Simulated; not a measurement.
# SrAlGeH: structure types compared, part 2 of 4

Aim: relax 2 candidate structures of SrAlGeH by the same steps and rank them by energy.

DFT PBE, scalar-relativistic, plane waves, PAW. Earlier steps stand in the parts before.

**5. A first look at the start (candidate B)**

File input.yaml:

```yaml
crystal:
  lattice:
    - [4.1211255155, 0.0, 0.0]
    - [0.0, 4.1211255155, 0.0]
    - [0.0, 0.0, 9.0204312029]
  atoms:
    - { symbol: Sr, position: [0.5, 0.0, 0.1677] }
    - { symbol: Sr, position: [0.0, 0.5, 0.8323] }
    - { symbol: Al, position: [0.5, 0.5, 0.0] }
    - { symbol: Al, position: [0.0, 0.0, 0.0] }
    - { symbol: Ge, position: [0.5, 0.0, 0.6648] }
    - { symbol: Ge, position: [0.0, 0.5, 0.3352] }
    - { symbol: H, position: [0.5, 0.5, 0.5] }
    - { symbol: H, position: [0.0, 0.0, 0.5] }
basis:
  ecutwfc: 420
kpoints:
  mp_grid: { grid: [4, 4, 2] }
hamiltonian:
  xc: pbe
scf:
  occupations: { method: gaussian, width: 0.1 }
  lower_state_search: "off"
output:
  forces: true
  stress: true
  eigenvalues: true
```

Launch:

```console
> dft run input.yaml --threads 1 --pin off --max-ram 2560MiB --backend cpu --events-out ev --progress --plain --runs-dir out
```

The log of the run:

```text
Warning: RAYON_NUM_THREADS=1 ignored (pool sized by the plan → 1); use --threads N
Engine: dft, aarch64-unknown-linux-gnu
Pseudopotentials: kind: paw
Pseudopotential: Sr, paw, valence charge 10, recommended cutoff 420 eV (normal), Sr.paw
Pseudopotential: Al, paw, valence charge 3, recommended cutoff 420 eV (normal), Al.paw
Pseudopotential: Ge, paw, valence charge 14, recommended cutoff 420 eV (normal), Ge.paw
Pseudopotential: H, paw, valence charge 1, recommended cutoff 420 eV (normal), H.paw
Functional definition: PBE
  parameter kappa = 0.804
  parameter beta = 0.06672455060314922
  exchange = pbe_x(kappa = kappa, mu = beta*pi^2/3)
  correlation = pbe_c(beta = beta)
Crystal: 8 atoms, lattice volume = 153.200 Å³
Basis set: ecut = 420 eV, 3007 PW (Γ), exchange–correlation on 60×60×128 points (8 copies of the dense FFT grid, shifted against one another)
Bands: 36, of which v1, the nominal top of the filled ones, is band 28 counted from 1 (27 counted from 0)
Symmetry: 16 space group operations
Space group: P4/nmm (ITA 129), of the structure as read, at distance tolerance 5.4e-5 Å
k-points: 12 of 32
Non-local potential: Sr, projectors of the file, l = 0: 3, l = 1: 2, l = 2: 2
Non-local potential: Al, projectors of the file, l = 0: 2, l = 1: 2, l = 2: 1
Non-local potential: Ge, projectors of the file, l = 0: 2, l = 1: 2, l = 2: 3, l = 3: 1
Non-local potential: H, projectors of the file, l = 0: 2, l = 1: 1
PAW form: soft (Blöchl's): semilocal exchange-correlation on the pseudo side does not see the compensation charge
PAW one-centre angular grid: Sr, 110 points (default); XC on 64 Gauss nodes
PAW one-centre angular grid: Al, 110 points (default); XC on 64 Gauss nodes
PAW one-centre angular grid: Ge, 590 points (default); XC on 64 Gauss nodes
PAW one-centre angular grid: H, 110 points (default); XC on 64 Gauss nodes
Initial density: superposition of atomic densities (neutral atoms: chi_scale 0, normalization atom), corrected by the library's trained network
Initial wavefunctions: pseudopotential atomic-orbital guess
Functional: x = pbe(κ = 0.804, μ = 0.2195149727645171), c = pbe(β = 0.06672455060314922)
SCF iter   1: F=—  HF=-16775.632054 eV  |F-HF|=—  |Δ(HF+E_count)|=         —  Δρ=4.11e-3  dr2=1.08e-1  ethr=1.77e-3  ⟨swp⟩=10.6  Hψ=2451  notcnv=0
preconditioner: auto → Kerker (q_TF=auto, 2.307 Å⁻¹)  [metal: Δε(μ)=0.101 eV  Ē_g=5.497 eV  σ=0.100 eV  W_gap=0.47  n_scr=38 (ndim 8)  ℏωp=13.4 eV  f_vac=0.000  D(μ)=3.54/eV (n_scr^D=16)]
SCF iter   2: F=—  HF=-16775.622006 eV  |F-HF|=—  |Δ(HF+E_count)|=   1.00e-2  Δρ=2.27e-3  dr2=4.47e-2  ethr=1.92e-4  ⟨swp⟩=1.0  Hψ=528  notcnv=0
SCF iter   3: F=—  HF=-16775.617723 eV  |F-HF|=—  |Δ(HF+E_count)|=   4.28e-3  Δρ=5.31e-4  dr2=7.34e-4  ethr=7.98e-5  ⟨swp⟩=1.9  Hψ=439  notcnv=0
SCF iter   4: F=—  HF=-16775.617763 eV  |F-HF|=—  |Δ(HF+E_count)|=   4.00e-5  Δρ=2.51e-4  dr2=3.81e-4  ethr=1.31e-6  ⟨swp⟩=2.0  Hψ=511  notcnv=0
SCF iter   5: F=—  HF=-16775.617796 eV  |F-HF|=—  |Δ(HF+E_count)|=   3.25e-5  Δρ=8.24e-5  dr2=4.39e-5  ethr=6.80e-7  ⟨swp⟩=2.4  Hψ=642  notcnv=0
SCF iter   6: F=—  HF=-16775.617920 eV  |F-HF|=—  |Δ(HF+E_count)|=   1.24e-4  Δρ=5.88e-5  dr2=5.42e-6  ethr=7.84e-8  ⟨swp⟩=2.0  Hψ=710  notcnv=0
SCF iter   7: F=—  HF=-16775.617916 eV  |F-HF|=—  |Δ(HF+E_count)|=   3.75e-6  Δρ=1.94e-5  dr2=1.84e-6  ethr=9.68e-9  ⟨swp⟩=2.0  Hψ=711  notcnv=0
SCF iter   8: F=-16775.617917 eV  HF=-16775.617917 eV  |F-HF|=8.57e-9  |Δ(HF+E_count)|=   4.43e-7  Δρ=4.70e-6  dr2=4.33e-8  ethr=1.79e-10  ⟨swp⟩=9.7  Hψ=2230  notcnv=0
SCF 1 converged in 8 iterations: F = -16775.617917 eV  dr2 = 4.33e-8
SCF converged after 8 iterations
Free energy (F): -16775.617917 eV
Harris-Foulkes:  -16775.617917 eV  (|F-HF|=8.57e-9)
Internal energy: -16775.601568 eV  (E = F + TS)
E sigma→0 (E₀):  -16775.609742 eV
Entropy (-TS):   -0.016349 eV (-2.044 meV/atom)
Fermi energy:    7.607340 eV
--- Per-component energies (eV) ---
  E_band       = -485.358619
  E_kinetic    = 795.083981
  E_local      = -6493.840323  (includes V_loc(G=0)·N_el)
  E_nonlocal   = 1259.553877
  E_hartree    = 2594.761568
  E_xc         = -596.867516
  E_vxc        = -536.356337  (∫ρ·V_xc dr)
  E_paw        = -10356.789723  (= ΣΔE_a)
  E_vpaw       = -699.322844  (= ΣTr[D̂ρ^β])
  E_aug_tail   = -0.001097  (compensation charges beyond the density's cutoff)
  E_ewald      = -3977.502335
  E_smearing   = -0.016349  (= −TS)
  E_closure    = -0.000000  (closes the sum)
  Σ components = -16775.617917   (vs F -16775.617917, Δ=0.00e0)
--- Forces (eV/Å), atoms counted from 1 ---
  atom   1  Sr     0.00000000     0.00000000     6.79077838
  atom   2  Sr     0.00000000     0.00000000    -6.79077838
  atom   3  Al     0.00000000     0.00000000     0.00000000
  atom   4  Al     0.00000000     0.00000000    -0.00000000
  atom   5  Ge     0.00000000     0.00000000    -0.20413942
  atom   6  Ge     0.00000000     0.00000000     0.20413942
  atom   7  H      0.00000000     0.00000000     0.00000000
  atom   8  H      0.00000000     0.00000000     0.00000000
  max |Σ_I F_I| component: 8.88e-16 eV/Å
--- Stress (GPa, compression-positive) ---
       15.721571       0.000000       0.000000
        0.000000      15.721571       0.000000
        0.000000       0.000000      11.502666
  P = ⅓ Tr σ = 14.3153 GPa (143.153 kbar)
--- Band table (eV; the first three rows and the last of 12) ---
  k-point 0: bands = ["-27.0893", "-27.0642", "-17.2567", "-17.2561", "-17.2441", "-17.2441", "-17.2423", "-17.2423", "-17.2103", "-17.2095", "-17.2039", "-17.2029", "-9.6926", "-9.3872", "-9.3872", "-9.3805", "-9.2902", "-9.2902", "-1.6840", "-0.4012", "1.2366", "4.9620", "5.2929", "5.3086", "6.7259", "6.8028", "6.8028", "7.4027", "8.1278", "8.1278", "8.7106", "8.7106", "10.0193", "10.3176", "10.7583", "11.6296"]
  k-point 1: bands = ["-27.0893", "-27.0642", "-17.2568", "-17.2561", "-17.2441", "-17.2441", "-17.2423", "-17.2423", "-17.2103", "-17.2095", "-17.2039", "-17.2029", "-9.6899", "-9.3871", "-9.3871", "-9.3840", "-9.2903", "-9.2903", "-1.4979", "-0.8241", "1.8929", "3.4511", "5.3649", "6.4389", "6.8223", "6.8223", "7.4917", "7.7224", "7.9784", "7.9784", "8.3514", "8.9004", "8.9004", "10.7610", "10.9589", "11.1230"]
  k-point 2: bands = ["-27.0796", "-27.0619", "-17.2562", "-17.2557", "-17.2442", "-17.2437", "-17.2429", "-17.2424", "-17.2108", "-17.2103", "-17.2024", "-17.2017", "-9.6721", "-9.5580", "-9.4068", "-9.3635", "-9.3604", "-9.2915", "-1.2089", "-0.1781", "1.6657", "4.2686", "4.6544", "4.7468", "6.1741", "6.9866", "7.0185", "7.7677", "8.0333", "8.1333", "8.5836", "8.8485", "10.1776", "10.5320", "10.5775", "11.0022"]
  k-point 11: bands = ["-27.0531", "-27.0531", "-17.2545", "-17.2545", "-17.2458", "-17.2458", "-17.2430", "-17.2430", "-17.2116", "-17.2116", "-17.1980", "-17.1980", "-9.6719", "-9.6719", "-9.4823", "-9.4823", "-9.4485", "-9.4485", "0.1279", "0.1279", "3.6888", "3.6888", "3.9147", "3.9147", "4.7569", "4.7569", "6.5788", "6.5788", "8.4682", "8.4682", "8.8573", "8.8573", "10.2616", "10.2616", "11.1026", "11.1026"]
```

Wall time 4 s (1 thread of Arm Neoverse V2, shared host); peak memory 0.39 GiB.

Read-out: pressure 14.3 GPa, largest force 6.79 eV/Å, gap on this mesh none (metal). Stress or forces are large, so a loose relaxation on a coarse mesh comes first.

[end of part 2 of 4]
